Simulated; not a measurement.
# CaSi2Ni2: magnetic order and moments, part 2 of 2

This session on CaSi2Ni2 sets out to make a base run at the listed cell, then find which magnetic order is lowest.

DFT PBE, scalar-relativistic, plane waves, PAW for the base; runs at other levels say so in their headings and inputs. Steps at another level of theory say so in their titles or inputs.

**5. Magnetic start: antiferromagnetic in the cell, signs +-**

A COD entry behind a cell of this session may itself be a prediction, so a difference from it is no test against experiment.

input.yaml reads:

```yaml
crystal:
  lattice:
    - [-1.9935, 1.9935, 4.836]
    - [1.9935, -1.9935, 4.836]
    - [1.9935, 1.9935, -4.836]
  atoms:
    - { symbol: Ca, position: [0.0, 0.0, 0.0] }
    - { symbol: Si, position: [0.3711, 0.3711, 0.0] }
    - { symbol: Si, position: [0.6289, 0.6289, 0.0] }
    - { symbol: Ni, position: [0.25, 0.75, 0.5], spin: 2.0 }
    - { symbol: Ni, position: [0.75, 0.25, 0.5], spin: -2.0 }
basis:
  ecutwfc: 420
kpoints:
  mp_grid: { grid: [12, 12, 12] }
hamiltonian:
  xc: pbe
scf:
  occupations: { method: gaussian, width: 0.1 }
  lower_state_search: "off"
output:
  forces: true
  stress: true
  eigenvalues: true
  populations: true
magnetization:
  spin_polarized: true
```

Launch:

```console
$ dft run input.yaml --threads 1 --pin off --max-ram 2560MiB --backend cpu --events-out ev --progress --plain --runs-dir out
```

The log of the run (excerpt; [...] marks lines left out):

```text
Warning: RAYON_NUM_THREADS=1 ignored (pool sized by the plan → 1); use --threads N
[...]
Pseudopotentials: kind: paw
Pseudopotential: Ca, paw, valence charge 10, recommended cutoff 420 eV (normal), Ca.paw
Pseudopotential: Si, paw, valence charge 4, recommended cutoff 420 eV (normal), Si.paw
Pseudopotential: Ni, paw, valence charge 18, recommended cutoff 420 eV (normal), Ni.paw
Functional definition: PBE
[...]
Crystal: 5 atoms, lattice volume = 76.874 Å³
Basis set: ecut = 420 eV, 1493 PW (Γ), exchange–correlation on 80×80×80 points (8 copies of the dense FFT grid, shifted against one another)
Bands: 35, of which v1, the nominal top of the filled ones, is band 27 counted from 1 (26 counted from 0)
Symmetry: 8 space group operations
Space group: I-4m2 (ITA 119), of the structure as read, at distance tolerance 4.3e-5 Å
Magnetic group: BNS 139.538 (UNI 1198), of the structure as read, at distance tolerance 4.3e-5 Å
k-points: 163 of 1728 (time reversal used)
[...]
Starting moments: Σ|m| = 4 μB on 2 of 5 sites
[...]
WARN: the starting moments were not kept: the SCF closed with an absolute magnetisation of 2.7e-6 μB, where they sum to 4 μB in size (2 sites). That is at most 0.1 of that sum. Measured as dr2_m measures the in/out step, that magnetisation stands 2.4e-12 eV from none, at or under the [...]
Free energy (F): -14771.158229 eV
[...]
E sigma→0 (E₀):  -14771.151938 eV
Entropy (-TS):   -0.012583 eV (-2.517 meV/atom)
Fermi energy:    11.609468 eV
[...]
--- Forces (eV/Å), atoms counted from 1 ---
  atom   1  Ca    -0.00000000     0.00000000     0.00000000
  atom   2  Si     0.00000000     0.00000000    -0.10611734
  atom   3  Si    -0.00000000     0.00000000     0.10611734
  atom   4  Ni     0.00000000     0.00000000     0.00000000
  atom   5  Ni    -0.00000000     0.00000000     0.00000000
[...]
--- Stress (GPa, compression-positive) ---
        0.213266       0.000000       0.000000
        0.000000       0.213266       0.000000
        0.000000       0.000000       0.411220
  P = ⅓ Tr σ = 0.2793 GPa (2.793 kbar)
--- Band table (eV; the first three rows and the last of 326) ---
[...]
--- Löwdin populations: 5 sites ---
  site symbol       q [e]    m [muB]
     0     Ca      8.4020     0.0000
     1     Si      4.7768    -0.0000
     2     Si      4.7768    -0.0000
     3     Ni     17.5876    -0.0000
     4     Ni     17.5876    -0.0000
  spilling = 0.016099 (of n_electrons = 54.000000)
```

Wall time 2.6 min (1 thread of Arm Neoverse V2, shared host); peak memory 0.83 GiB.

Result: -2954.2304 eV/atom at zero smearing, pressure 0.28 GPa, largest force 0.106 eV/Å and no gap on the mesh. The moments have vanished. The log warns that the starting moments were lost.

**6. The magnetic starts in order of energy**

All runs keep the base geometry. Signs run over the atoms with starting moments. Energies are extrapolated to zero smearing. The moments by site are integrated in spheres around the atoms, sized by the neighbour distance.

```
                                  start                    ends  energy above the lowest (meV/atom)  site moments (μB)  gap on the mesh (eV)  pressure (GPa)  CPU time
                                no spin  non-magnetic (imposed)                                0.00               none                 metal             0.3      29 s
        large parallel starting moments            non-magnetic                                0.00     none over 0.05                 metal             0.3   1.8 min
antiferromagnetic in the cell, signs +-            non-magnetic                                0.00     none over 0.05                 metal             0.3   2.6 min
```

**7. Start: no spin polarisation, with r2SCAN**

input.yaml reads:

```yaml
crystal:
  lattice:
    - [-1.9935, 1.9935, 4.836]
    - [1.9935, -1.9935, 4.836]
    - [1.9935, 1.9935, -4.836]
  atoms:
    - { symbol: Ca, position: [0.0, 0.0, 0.0] }
    - { symbol: Si, position: [0.3711, 0.3711, 0.0] }
    - { symbol: Si, position: [0.6289, 0.6289, 0.0] }
    - { symbol: Ni, position: [0.25, 0.75, 0.5] }
    - { symbol: Ni, position: [0.75, 0.25, 0.5] }
basis:
  ecutwfc: 500
kpoints:
  mp_grid: { grid: [12, 12, 12] }
hamiltonian:
  xc: r2scan
scf:
  occupations: { method: gaussian, width: 0.1 }
  lower_state_search: "off"
output:
  forces: true
  stress: true
  eigenvalues: true
```

Launch:

```console
$ dft run input.yaml --threads 1 --pin off --max-ram 2560MiB --backend cpu --events-out ev --progress --plain --runs-dir out
```

The log of the run (excerpt; [...] marks lines left out):

```text
Warning: RAYON_NUM_THREADS=1 ignored (pool sized by the plan → 1); use --threads N
[...]
[... 1 set-up line as earlier in the session ...]
Pseudopotential: Ca, paw, valence charge 10, recommended cutoff 500 eV (meta_gga), Ca.paw
Pseudopotential: Si, paw, valence charge 4, recommended cutoff 500 eV (meta_gga), Si.paw
Pseudopotential: Ni, paw, valence charge 18, recommended cutoff 500 eV (meta_gga), Ni.paw
Functional definition: r2SCAN
[...]
Crystal: 5 atoms, lattice volume = 76.874 Å³
Basis set: ecut = 500 eV, 1945 PW (Γ), exchange–correlation on 180×180×180 points (64 copies of the dense FFT grid, shifted against one another)
Bands: 33, of which v1, the nominal top of the filled ones, is band 27 counted from 1 (26 counted from 0)
[... 2 set-up lines as earlier in the session ...]
k-points: 163 of 1728
[...]
SCF iter  10: F=-14793.648324 eV  HF=-14793.648324 eV  |F-HF|=9.56e-9  |Δ(HF+E_count)|=   8.57e-9  Δρ=4.87e-6  dr2=1.53e-8  dr2_τ=9.20e-11  ethr=1.85e-10  ⟨swp⟩=9.0  Hψ=25073  notcnv=0
[...]
SCF converged after 10 iterations
Free energy (F): -14793.648324 eV
[...]
E sigma→0 (E₀):  -14793.642340 eV
Entropy (-TS):   -0.011968 eV (-2.394 meV/atom)
Fermi energy:    11.567242 eV
[...]
--- Forces (eV/Å), atoms counted from 1 ---
  atom   1  Ca    -0.00000000     0.00000000    -0.00000000
  atom   2  Si     0.00000000    -0.00000000    -0.32694028
  atom   3  Si    -0.00000000    -0.00000000     0.32694028
  atom   4  Ni     0.00000000    -0.00000000     0.00000000
  atom   5  Ni     0.00000000    -0.00000000     0.00000000
[...]
--- Stress (GPa, compression-positive) ---
       -2.642442       0.000000       0.000000
        0.000000      -2.642442       0.000000
        0.000000       0.000000      -1.693689
  P = ⅓ Tr σ = -2.3262 GPa (-23.262 kbar)
--- Band table (eV; the first three rows and the last of 163) ---
[...]
```

Wall time 69 s (1 thread of Arm Neoverse V2, shared host); peak memory 1 GiB.

Read-out: -2958.7285 eV/atom at zero smearing, pressure -2.33 GPa, largest force 0.327 eV/Å and no gap on the mesh.

**8. Start: large parallel starting moments, with r2SCAN**

input.yaml, as its differences from that of step 7:

```diff
@@ -9,4 +9,4 @@
     - { symbol: Si, position: [0.6289, 0.6289, 0.0] }
-    - { symbol: Ni, position: [0.25, 0.75, 0.5] }
-    - { symbol: Ni, position: [0.75, 0.25, 0.5] }
+    - { symbol: Ni, position: [0.25, 0.75, 0.5], spin: 3.5 }
+    - { symbol: Ni, position: [0.75, 0.25, 0.5], spin: 3.5 }
 basis:
@@ -24 +24,4 @@
   eigenvalues: true
+  populations: true
+magnetization:
+  spin_polarized: true
```

Launch:

```console
$ dft run input.yaml --threads 1 --pin off --max-ram 2560MiB --backend cpu --events-out ev --progress --plain --runs-dir out
```

The log of the run (excerpt; [...] marks lines left out):

```text
Warning: RAYON_NUM_THREADS=1 ignored (pool sized by the plan → 1); use --threads N
[...]
[... 5 set-up lines as earlier in the session ...]
[...]
Crystal: 5 atoms, lattice volume = 76.874 Å³
Basis set: ecut = 500 eV, 1945 PW (Γ), exchange–correlation on 180×180×180 points (64 copies of the dense FFT grid, shifted against one another)
Bands: 37, of which v1, the nominal top of the filled ones, is band 27 counted from 1 (26 counted from 0)
[... 2 set-up lines as earlier in the session ...]
Magnetic group: BNS 139.531 (UNI 1191), of the structure as read, at distance tolerance 4.3e-5 Å
k-points: 163 of 1728
[...]
Starting moments: Σ|m| = 7 μB on 2 of 5 sites
[...]
WARN: the starting moments were not kept: the SCF closed with an absolute magnetisation of 1.0e-5 μB, where they sum to 7 μB in size (2 sites). That is at most 0.1 of that sum. Measured as dr2_m measures the in/out step, that magnetisation stands 2.9e-11 eV from none, at or under the [...]
Free energy (F): -14793.648324 eV
[...]
E sigma→0 (E₀):  -14793.642340 eV
Entropy (-TS):   -0.011968 eV (-2.394 meV/atom)
Fermi energy:    11.567224 eV
[...]
--- Forces (eV/Å), atoms counted from 1 ---
  atom   1  Ca    -0.00000000     0.00000000    -0.00000000
  atom   2  Si    -0.00000000    -0.00000000    -0.32696680
  atom   3  Si     0.00000000    -0.00000000     0.32696680
  atom   4  Ni     0.00000000     0.00000000     0.00000000
  atom   5  Ni     0.00000000     0.00000000     0.00000000
[...]
--- Stress (GPa, compression-positive) ---
       -2.642055       0.000000      -0.000000
        0.000000      -2.642055       0.000000
        0.000000      -0.000000      -1.693695
  P = ⅓ Tr σ = -2.3259 GPa (-23.259 kbar)
--- Band table (eV; the first three rows and the last of 326) ---
[...]
--- Löwdin populations: 5 sites ---
  site symbol       q [e]    m [muB]
     0     Ca      8.3845     0.0000
     1     Si      4.7913    -0.0000
     2     Si      4.7913    -0.0000
     3     Ni     17.5911     0.0000
     4     Ni     17.5911     0.0000
  spilling = 0.015755 (of n_electrons = 54.000000)
```

Wall time 5.6 min (1 thread of Arm Neoverse V2, shared host); peak memory 1.3 GiB.

Read-out: -2958.7285 eV/atom at zero smearing, pressure -2.33 GPa, largest force 0.327 eV/Å and no gap on the mesh. The moments have vanished. The log warns that the starting moments were lost; that the state wasn't tested for a lower one.

**9. The magnetic starts in order of energy with r2SCAN**

All runs keep the base geometry. Energies are extrapolated to zero smearing. The moments by site are integrated in spheres around the atoms, sized by the neighbour distance.

```
                          start                    ends  energy above the lowest (meV/atom)  site moments (μB)  gap on the mesh (eV)  pressure (GPa)  CPU time
                        no spin  non-magnetic (imposed)                                0.00               none                 metal            -2.3      69 s
large parallel starting moments            non-magnetic                                0.00     none over 0.05                 metal            -2.3   5.7 min
```

**10. Summary of results**

What follows sums up all 2 parts.

| quantity | value |
| --- | --- |
| base run | pressure 0.3 GPa, largest force 0.11 eV/Å, no gap on the mesh |
| magnetic state | non-magnetic from all starts in the table |
| magnetic state with r2SCAN | non-magnetic from all starts in the table |

What this shows: All starts in the table end without moments: as far as tried, the cell is non-magnetic at this level. No start in the table with r2SCAN keeps a moment. A spin-polarised run here lost its starting moments, which speaks against magnetism, though one start doesn't rule it out.
